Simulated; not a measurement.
# HIO: a ladder of functionals and wavefunction methods

Aim: compute HIO with functionals from several rungs and with coupled cluster. The yardstick is the atomisation energy at the CCSD(T) limit.

Program: an electronic-structure code, Gaussian basis. Level of theory: functionals in def2-TZVPP, the program's frozen cores in correlated methods. These are calculated values, not measurements.

Plan: LDA (SPW92), PBE-D4, revPBE-D4, BLYP-D4, r2SCAN-D4, B97M-V, PBE0-D4, B3LYP-D4, r2SCANh-D4, r2SCAN0-D4, HSE06-D4, BHLYP-D4, CAM-B3LYP-D4, LC-ωPBE, ωB97X-V, ωB97M-V, B2PLYP, PBE-QIDH; CCSD(T)/def2-SVP; CCSD(T)/def2-TZVPP; CCSD(T)/def2-QZVPP; extrapolation to the limit; RPA on PBE.

**1. The geometry**

An earlier PBE0-D4 in a triple-zeta def2 set relaxation fixed the geometry. I takes the def2 core potential; no spin-orbit term is included.

SMILES `OI`, 3 atoms, charge 0, spin multiplicity 1.

Atoms are counted from 1 here; the program's logs count them from 0.

Bond lengths: O1–I2 1.974 Å, O1–H3 0.964 Å. Angles: I2–O1–H3 105.3°.

**2. LDA**

This LDA is Slater exchange with PW92 correlation.

File in.yaml:

```yaml
crystal:
  periodic: [false, false, false]
  atoms:
    - {symbol: O, position_ang: [-0.376304, -0.467539, -0.253436]}
    - {symbol: I, position_ang: [1.247116, 0.129907, 0.697011]}
    - {symbol: H, position_ang: [-0.870812, 0.337632, -0.443575]}
basis:
  gaussian: {orbitals: def2-TZVPP}
hamiltonian: {xc: lda}
output: {orbitals: {seedname: orbitals}}
```

The run is started by

```console
$ dft run in.yaml --threads 4 --pin off --events-out ev --progress --plain --max-ram 10444MiB
```

After this run come: PBE-D4 (GGA); revPBE-D4 (GGA); BLYP-D4 (GGA); r2SCAN-D4 (meta-GGA); B97M-V (meta-GGA); B3LYP-D4 (hybrid); r2SCANh-D4 (hybrid); r2SCAN0-D4 (hybrid); HSE06-D4 (hybrid); BHLYP-D4 (hybrid); CAM-B3LYP-D4 (range-separated); LC-ωPBE (range-separated); ωB97X-V (range-separated); ωB97M-V (range-separated); B2PLYP (double hybrid); PBE-QIDH (double hybrid); CCSD(T) in def2-SVP; CCSD(T) in def2-TZVPP; CCSD(T) in def2-QZVPP; RPA on PBE orbitals.

**Question.** What will the summary of the whole plan be? Wanted: atomisation energy, CCSD(T)/CBS; farthest beyond LDA; mean size of error, GGA; mean size of error, meta-GGA; mean size of error, hybrid; mean size of error, range-separated; mean size of error, double hybrid; gap, smallest and largest; T1 diagnostic.

As calculated:

```
                               quantity                                     value
        atomisation energy, CCSD(T)/CBS                              692.9 kJ/mol
  functionals within 6.9 kJ/mol (1.0 %)                                   BLYP-D4
                    farthest beyond LDA                   BHLYP-D4 (-87.6 kJ/mol)
                mean size of error, GGA                               11.9 kJ/mol
           mean size of error, meta-GGA                               17.0 kJ/mol
             mean size of error, hybrid                               43.4 kJ/mol
    mean size of error, range-separated                               26.2 kJ/mol
      mean size of error, double hybrid                               37.0 kJ/mol
              gap, smallest and largest  2.33 eV (LDA (SPW92)), 9.68 eV (LC-ωPBE)
                          T1 diagnostic                                    0.0108
triples share of the correlation energy                                     2.7 %
```

LDA overbinds by 158.7 kJ/mol (23 %). PBE-D4 misses by +22.5 kJ/mol. Double hybrids carry the basis error of their MP2 part in triple zeta, and no dispersion term here, so their miss is partly the set-up's. By mean error the best rung here is GGA (11.9 kJ/mol) and the worst beyond LDA is hybrid (43.4 kJ/mol). The mean of the hybrids holds BHLYP, with half exact exchange. Misses under about 6.9 kJ/mol are within the doubt on the reference itself, which lacks core-valence correlation, spin-orbit coupling and higher excitations, and its outer-core shells are covered unevenly. All levels share the lack of spin-orbit coupling, which lowers the free heavy atoms and so the true binding. Hartree-Fock recovers 47 % of the binding; the rest is correlation. CCSD(T) in def2-SVP is off by -117.8 kJ/mol, which most functionals beat. The gap grows from 2.3 to 9.7 eV across the functionals, mostly with the share of exact exchange. Against the measured enthalpy of formation, CCSD(T)/CBS is off by -32.6 kJ/mol and PBE-D4 by -55.1 kJ/mol. Left out at every level are anharmonicity, which would lower the calculated values a little, and the spin-orbit lowering of the O, I atoms, which would raise them by several kJ/mol an atom or more for Cl, Br and I; core-valence correlation, missing in the reference, would lower it. Correlated methods include outer-core shells of I, which these sets cover unevenly.

**Sources of the measured values.**

From Active Thermochemical Tables 1.112, for the gas of HIO at 298.15 K: enthalpy of formation -61.3 ± 2 kJ/mol.

Run times: 23 of the runs behind this (inputs of 3 atoms) needed 0.4 to 11 s of wall time each (median 0.9 s), on 4 threads of Arm Neoverse V1. Among them: BLYP-D4/def2-TZVPP single point, 0.4 s; PBE0-D4/def2-TZVPP single point, 0.45 s; B3LYP-D4/def2-TZVPP single point, 0.6 s; r2SCAN-D4/def2-TZVPP single point, 1.1 s; wB97M-V/def2-TZVPP single point, 1.6 s; CCSD(T)/def2-QZVPP single point, 11 s. Each time covers all that its run computed. The hosts were shared with other jobs. The program was a development build.
